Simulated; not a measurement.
# C₂HClF₄: single points with varied inputs, part 2 of 2

Gaussian basis; the settings change from run to run. Earlier steps stand in the parts before.

## Step 7: B97M-V/cc-pVDZ

This run has density fitting with cc-pVTZ-jkfit, relativity set to none.

Input file in.yaml:

```yaml
crystal:
  periodic: [false, false, false]
  atoms:
    - {symbol: F, position_ang: [-1.009432, -0.997047, 1.034565]}
    - {symbol: C, position_ang: [-0.026790, -0.752368, 0.143727]}
    - {symbol: Cl, position_ang: [1.533195, -1.197884, 0.812517]}
    - {symbol: C, position_ang: [-0.058404, 0.737749, -0.214883]}
    - {symbol: F, position_ang: [0.860840, 1.007744, -1.137287]}
    - {symbol: F, position_ang: [0.151844, 1.508568, 0.841527]}
    - {symbol: F, position_ang: [-1.255943, 1.034798, -0.720970]}
    - {symbol: H, position_ang: [-0.195312, -1.341548, -0.759186]}
basis:
  gaussian: {orbitals: cc-pVDZ, fitting: {mean_field: cc-pVTZ-jkfit}}
hamiltonian: {xc: {name: B97M-V}, pseudopotentials: {relativity: none}}
output: {forces: true}
```

Command:

```
$ dft run in.yaml --threads 4 --pin off --events-out ev --progress --plain --max-ram 10444MiB
```

The program printed:

```text
Functional definition: B97M-V
  name "B97M-V"
  cite "Mardirossian & Head-Gordon, J. Chem. Phys. 142, 074111 (2015) doi:10.1063/1.4907719"
  cite "Becke, J. Chem. Phys. 107, 8554 (1997) doi:10.1063/1.475007"
  cite "Vydrov & Van Voorhis, J. Chem. Phys. 133, 244103 (2010) doi:10.1063/1.3521275"
  # Of w^i u^j: cxij and so on, Table III.
  parameter cx00 = 1.000
  parameter cx01 = 1.308
  parameter cx02 = 1.901
  parameter cx10 = 0.416
  parameter cx11 = 3.070
  parameter css00 = 1.000
  parameter css02 = -1.855
  parameter css10 = -5.668
  parameter css32 = -20.497
  parameter css42 = -20.364
  parameter cos00 = 1.000
  parameter cos01 = 1.573
  parameter cos03 = -6.298
  parameter cos10 = 2.535
  parameter cos32 = -6.427
  parameter b = 6.0
  parameter c = 0.01
  gx(w, u) = cx00 + cx01*u + cx02*u^2 + (cx10 + cx11*u)*w
  gss(w, u) = css00 + css02*u^2 + css10*w + (css32*w^3 + css42*w^4)*u^2
  gos(w, u) = cos00 + cos01*u + cos03*u^3 + cos10*w + cos32*w^3*u^2
  exchange = spin_sum(e_x_unif_s*gx(b97_w, b97_u_x))
  correlation = spin_sum(e_c_pw_mod_same_spin*gss(b97_w, b97_u_same))
      + integral(e_c_pw_mod_opposite_spin*gos(b97_w_opposite, b97_u_opposite)) + vv10(b, c)
625 factors; integrals over basis functions are off by at most 1.6e-1 eV
mean field evaluation 1: about -25472.1241 eV, gradient 3.8e1 eV
mean field evaluation 2: about -25470.4480 eV, gradient 5.0e1 eV
mean field evaluation 4: about -25474.1721 eV, gradient 1.9e0 eV
mean field evaluation 8: about -25474.1726 eV, gradient 2.6e-2 eV
mean field evaluation 16: about -25474.1726 eV, gradient 2.5e-5 eV
mean field -25474.17259845 eV, -936.1585759787 hartree, gradient 2.5e-5 eV, S^2 0.000000; 0 other end points of the search recorded, 0 dependent functions left out
the calculation of the forces begins
reference -25474.17262678 eV, -936.1585770197 hartree; 33, 33 occupied and 74, 74 virtual orbitals, 625 factors
Total energy: -25474.17262678 eV, -936.1585770197 hartree
Atom 0 at    -1.009432    -0.997047     1.034565 Å, force    -0.193398     0.017287     0.198214 eV/Å
Atom 1 at    -0.026790    -0.752368     0.143727 Å, force    -0.083915     0.435430    -0.360964 eV/Å
Atom 2 at     1.533195    -1.197884     0.812517 Å, force     0.268138    -0.047853     0.127360 eV/Å
Atom 3 at    -0.058404     0.737749    -0.214883 Å, force     0.003094    -0.537158     0.148261 eV/Å
Atom 4 at     0.860840     1.007744    -1.137287 Å, force     0.200468     0.039685    -0.173739 eV/Å
Atom 5 at     0.151844     1.508568     0.841527 Å, force     0.045439     0.133346     0.227677 eV/Å
Atom 6 at    -1.255943     1.034798    -0.720970 Å, force    -0.234006     0.016953    -0.070386 eV/Å
Atom 7 at    -0.195312    -1.341548    -0.759186 Å, force    -0.005821    -0.057690    -0.096423 eV/Å
Dipole moment:    -0.019750    -0.170016    -0.203545 e Å
```

Run time: 4.1 s. Hardware: 4 threads of Intel Xeon at 2.70GHz, shared host.

Largest force 0.572 eV/Å, dipole 1.28 D.

## Step 8: B3LYP/def2-SVP

Options: relativity set to scalar.

in.yaml, as its differences from that of step 7:

```diff
@@ -12,4 +12,4 @@
 basis:
-  gaussian: {orbitals: cc-pVDZ, fitting: {mean_field: cc-pVTZ-jkfit}}
-hamiltonian: {xc: {name: B97M-V}, pseudopotentials: {relativity: none}}
+  gaussian: {orbitals: def2-SVP}
+hamiltonian: {xc: {name: B3LYP}, pseudopotentials: {relativity: scalar}}
 output: {forces: true}
```

The command is unchanged.

The program printed:

```text
Functional definition: B3LYP
  name "B3LYP"
  cite "Stephens, Devlin, Chabalowski & Frisch, J. Phys. Chem. 98, 11623 (1994) doi:10.1021/j100096a001"
  cite "Becke, Phys. Rev. A 38, 3098 (1988) doi:10.1103/PhysRevA.38.3098"
  cite "Lee, Yang & Parr, Phys. Rev. B 37, 785 (1988) doi:10.1103/PhysRevB.37.785"
  cite "Vosko, Wilk & Nusair, Can. J. Phys. 58, 1200 (1980) doi:10.1139/p80-159"
  parameter a0 = 0.2
  parameter ax = 0.72
  parameter ac = 0.81
  exchange = (1 - a0 - ax)*slater_x + ax*b88_x + a0*exact_x
  correlation = (1 - ac)*vwn_rpa_c + ac*lyp_c
1020 factors; integrals over basis functions are off by at most 1.2e-3 eV
mean field evaluation 1: about -25507.4516 eV, gradient 4.2e1 eV
mean field evaluation 2: about -25505.2790 eV, gradient 5.7e1 eV
mean field evaluation 4: about -25509.9238 eV, gradient 1.9e0 eV
mean field evaluation 8: about -25510.1569 eV, gradient 1.8e-1 eV
mean field evaluation 16: about -25510.1570 eV, gradient 2.8e-5 eV
mean field -25510.15699090 eV, -937.4809780100 hartree, gradient 3.1e-5 eV, S^2 0.000000; 0 other end points of the search recorded, 0 dependent functions left out
the calculation of the forces begins
reference -25510.15715833 eV, -937.4809841632 hartree; 33, 33 occupied and 74, 74 virtual orbitals, 1020 factors
Total energy: -25510.15715833 eV, -937.4809841632 hartree
Relativity: scalar
Atom 0 at    -1.009432    -0.997047     1.034565 Å, force    -0.222976    -0.032756     0.142985 eV/Å
Atom 1 at    -0.026790    -0.752368     0.143727 Å, force    -0.181486     0.184272     0.043864 eV/Å
Atom 2 at     1.533195    -1.197884     0.812517 Å, force     0.520766    -0.181719     0.197063 eV/Å
Atom 3 at    -0.058404     0.737749    -0.214883 Å, force    -0.076265    -0.120979    -0.027345 eV/Å
Atom 4 at     0.860840     1.007744    -1.137287 Å, force     0.247782     0.062861    -0.232581 eV/Å
Atom 5 at     0.151844     1.508568     0.841527 Å, force     0.066288     0.178906     0.286800 eV/Å
Atom 6 at    -1.255943     1.034798    -0.720970 Å, force    -0.300239     0.061749    -0.124743 eV/Å
Atom 7 at    -0.195312    -1.341548    -0.759186 Å, force    -0.053869    -0.152333    -0.286043 eV/Å
Dipole moment:     0.016237    -0.203242    -0.197205 e Å
```

Wall time 2.3 s (4 threads of Intel Xeon at 2.70GHz, shared host).

Largest force 0.586 eV/Å, dipole 1.36 D.

## Step 9: wB97M-V/pcseg-2

in.yaml, as its differences from that of step 8:

```diff
@@ -12,4 +12,3 @@
 basis:
-  gaussian: {orbitals: def2-SVP}
-hamiltonian: {xc: {name: B3LYP}, pseudopotentials: {relativity: scalar}}
-output: {forces: true}
+  gaussian: {orbitals: pcseg-2}
+hamiltonian: {xc: {name: wB97M-V}}
```

Launched as before.

The program printed:

```text
Functional definition: wB97M-V
  name "wB97M-V"
  cite "Mardirossian & Head-Gordon, J. Chem. Phys. 144, 214110 (2016) doi:10.1063/1.4952647"
  cite "Becke, J. Chem. Phys. 107, 8554 (1997) doi:10.1063/1.475007"
  cite "Vydrov & Van Voorhis, J. Chem. Phys. 133, 244103 (2010) doi:10.1063/1.3521275"
  # Of w^i u^j: cxij and so on, Table III.
  parameter omega = 0.3/bohr
  parameter cx = 0.15
  parameter cx01 = 1.007
  parameter cx10 = 0.259
  parameter css00 = 0.443
  parameter css04 = -1.437
  parameter css10 = -4.535
  parameter css20 = -3.390
  parameter css43 = 4.278
  parameter cos00 = 1.000
  parameter cos10 = 1.358
  parameter cos20 = 2.924
  parameter cos21 = -8.812
  parameter cos60 = -1.390
  parameter cos61 = 9.142
  parameter b = 6.0
  parameter c = 0.01
  gx(w, u) = 1 - cx + cx01*u + cx10*w
  gss(w, u) = css00 + css04*u^4 + css10*w + css20*w^2 + css43*w^4*u^3
  gos(w, u) = cos00 + cos10*w + (cos20 + cos21*u)*w^2 + (cos60 + cos61*u)*w^6
  exchange = spin_sum(e_x_unif_sr(omega)*gx(b97_w, b97_u_x)) + cx*exact_x_sr(omega) + exact_x_lr(omega)
  correlation = spin_sum(e_c_pw_mod_same_spin*gss(b97_w, b97_u_same))
      + integral(e_c_pw_mod_opposite_spin*gos(b97_w_opposite, b97_u_opposite)) + vv10(b, c)
1262 factors; their error is unknown
238 factors; integrals over basis functions are off by at most 2.3e-5 eV
mean field evaluation 1: about -25479.3190 eV, gradient 4.6e1 eV
mean field evaluation 2: about -25479.2271 eV, gradient 5.1e1 eV
mean field evaluation 4: about -25482.4585 eV, gradient 1.4e0 eV
mean field evaluation 8: about -25482.4816 eV, gradient 7.2e-2 eV
mean field evaluation 16: about -25482.4816 eV, gradient 6.3e-5 eV
mean field -25482.48157023 eV, -936.4639250596 hartree, gradient 6.3e-5 eV, S^2 0.000000; 0 other end points of the search recorded, 0 dependent functions left out
reference -25482.48160628 eV, -936.4639263845 hartree; 33, 33 occupied and 195, 195 virtual orbitals, 1262 factors
Total energy: -25482.48160628 eV, -936.4639263845 hartree
```

It took 8 s on 4 threads of Intel Xeon at 2.70GHz, shared host; peak memory 0.61 GiB.

## Step 10: CAM-B3LYP/def2-TZVP

Options: atoms shaken by 0.15 Å, finite nuclei, D4 dispersion.

Input file in.yaml:

```yaml
crystal:
  periodic: [false, false, false]
  atoms:
    - {symbol: F, position_ang: [-1.128636, -1.058018, 0.981302]}
    - {symbol: C, position_ang: [-0.027767, -0.740379, 0.221796]}
    - {symbol: Cl, position_ang: [1.477489, -1.021595, 0.818119]}
    - {symbol: C, position_ang: [-0.133619, 0.653974, -0.284295]}
    - {symbol: F, position_ang: [0.829568, 1.124533, -1.134384]}
    - {symbol: F, position_ang: [0.367138, 1.604459, 1.097865]}
    - {symbol: F, position_ang: [-1.593409, 0.863028, -0.664111]}
    - {symbol: H, position_ang: [-0.298290, -1.381546, -0.920475]}
basis:
  gaussian: {orbitals: def2-TZVP, nuclear_model: gaussian}
hamiltonian: {xc: {name: CAM-B3LYP}, dispersion: d4}
output: {forces: true}
```

The command is unchanged.

The program printed:

```text
Functional definition: CAM-B3LYP
  name "CAM-B3LYP"
  cite "Yanai, Tew & Handy, Chem. Phys. Lett. 393, 51 (2004) doi:10.1016/j.cplett.2004.06.011"
  cite "Iikura, Tsuneda, Yanai & Hirao, J. Chem. Phys. 115, 3540 (2001) doi:10.1063/1.1383587"
  cite "Becke, Phys. Rev. A 38, 3098 (1988) doi:10.1103/PhysRevA.38.3098"
  cite "Lee, Yang & Parr, Phys. Rev. B 37, 785 (1988) doi:10.1103/PhysRevB.37.785"
  cite "Vosko, Wilk & Nusair, Can. J. Phys. 58, 1200 (1980) doi:10.1139/p80-159"
  parameter alpha = 0.19
  parameter beta = 0.46
  parameter omega = 0.33/bohr
  parameter ac = 0.81
  # Exact exchange under (alpha + beta erf(omega r))/r, Becke's under what is left of 1/r.
  exchange = (1 - alpha - beta)*b88_x + beta*b88_x_sr(omega) + alpha*exact_x + beta*exact_x_lr(omega)
  correlation = (1 - ac)*vwn5_c + ac*lyp_c
1291 factors; their error is unknown
252 factors; integrals over basis functions are off by at most 7.4e-6 eV
mean field evaluation 1: about -25474.6402 eV, gradient 5.6e1 eV
mean field evaluation 2: about -25462.8973 eV, gradient 1.1e2 eV
mean field evaluation 4: about -25479.7066 eV, gradient 6.0e0 eV
mean field evaluation 8: about -25479.7531 eV, gradient 1.5e-1 eV
mean field evaluation 16: about -25479.7990 eV, gradient 8.4e-3 eV
mean field -25479.79903150 eV, -936.3653435796 hartree, gradient 1.9e-5 eV, S^2 0.000000; 0 other end points of the search recorded, 0 dependent functions left out
the calculation of the forces begins
reference -25479.79913394 eV, -936.3653473442 hartree; 33, 33 occupied and 196, 196 virtual orbitals, 1291 factors
Total energy: -25479.94972793 eV, -936.3708815711 hartree
Atom 0 at    -1.128636    -1.058018     0.981302 Å, force     1.404708     0.422359     0.105181 eV/Å
Atom 1 at    -0.027767    -0.740379     0.221796 Å, force    -3.670137    -1.782979    -5.061635 eV/Å
Atom 2 at     1.477489    -1.021595     0.818119 Å, force     1.805123    -1.015694     1.196202 eV/Å
Atom 3 at    -0.133619     0.653974    -0.284295 Å, force    -0.666874     4.531842     1.812127 eV/Å
Atom 4 at     0.829568     1.124533    -1.134384 Å, force    -3.464537    -1.558616     1.417936 eV/Å
Atom 5 at     0.367138     1.604459     1.097865 Å, force    -2.244614    -2.284105    -3.686872 eV/Å
Atom 6 at    -1.593409     0.863028    -0.664111 Å, force     5.628102     0.146936     0.976771 eV/Å
Atom 7 at    -0.298290    -1.381546    -0.920475 Å, force     1.208230     1.540257     3.240291 eV/Å
Dipole moment:     0.181701    -0.502649    -0.407057 e Å
```

Run time: 6.5 s. Hardware: 4 threads of Intel Xeon at 2.70GHz, shared host; peak memory 0.73 GiB.

Largest force 6.501 eV/Å, dipole 3.23 D.

## Step 11: The runs in one table

```csv
level,charge,multiplicity,geometry,functions,energy (eV),time
revPBE0/def2-SVPD,1,2,relaxed,167,-25447.467,14 s
SVWN5/STO-3G,0,1,relaxed,40,-25028.841,0.56 s
PBE0/x2c-TZVPPall,0,1,relaxed,242,-25518.811,6 s
PBE-QIDH/cc-pVDZ,0,1,relaxed,107,-25500.457,16 s
rPW86-PBE/aug-pcseg-2,-1,2,relaxed,349,-25511.675,3.2 min
B97M-V/cc-pVDZ,0,1,relaxed,107,-25474.173,4.1 s
B3LYP/def2-SVP,0,1,relaxed,107,-25510.157,2.3 s
wB97M-V/pcseg-2,0,1,relaxed,228,-25482.482,8 s
CAM-B3LYP/def2-TZVP,0,1,shaken,229,-25479.950,6.5 s
```

## Step 12: What came out

This closing draws on all 2 parts.

| quantity | value |
| --- | --- |
| runs | 9 |
| quickest | SVWN5/STO-3G, 0.56 s |
| slowest | rPW86-PBE/aug-pcseg-2, 3.2 min |
| spread of total energies, same state and geometry | 490.0 eV |
| dipole, same state and geometry | 1.28 to 1.41 D |

In words: rPW86-PBE/aug-pcseg-2 took 339 times as long as SVWN5/STO-3G. The jobs differ in tasks and options as well as level. Total energies at one charge and spin differ by 490 eV between levels, so only differences within one level mean anything. Some of these runs are scalar-relativistic and others not, which shifts the totals of all-electron atoms past neon by eV; core potentials, where a basis has them, take the core out of the total altogether. At the PBE0-D4/def2-TZVP geometry and in the same state, runs without warnings or point charges leave forces up to 0.59 eV/Å (B3LYP/def2-SVP), against 6.5 eV/Å where the atoms were moved. At that geometry and state the dipole changes by 10 % between the lowest and highest value.
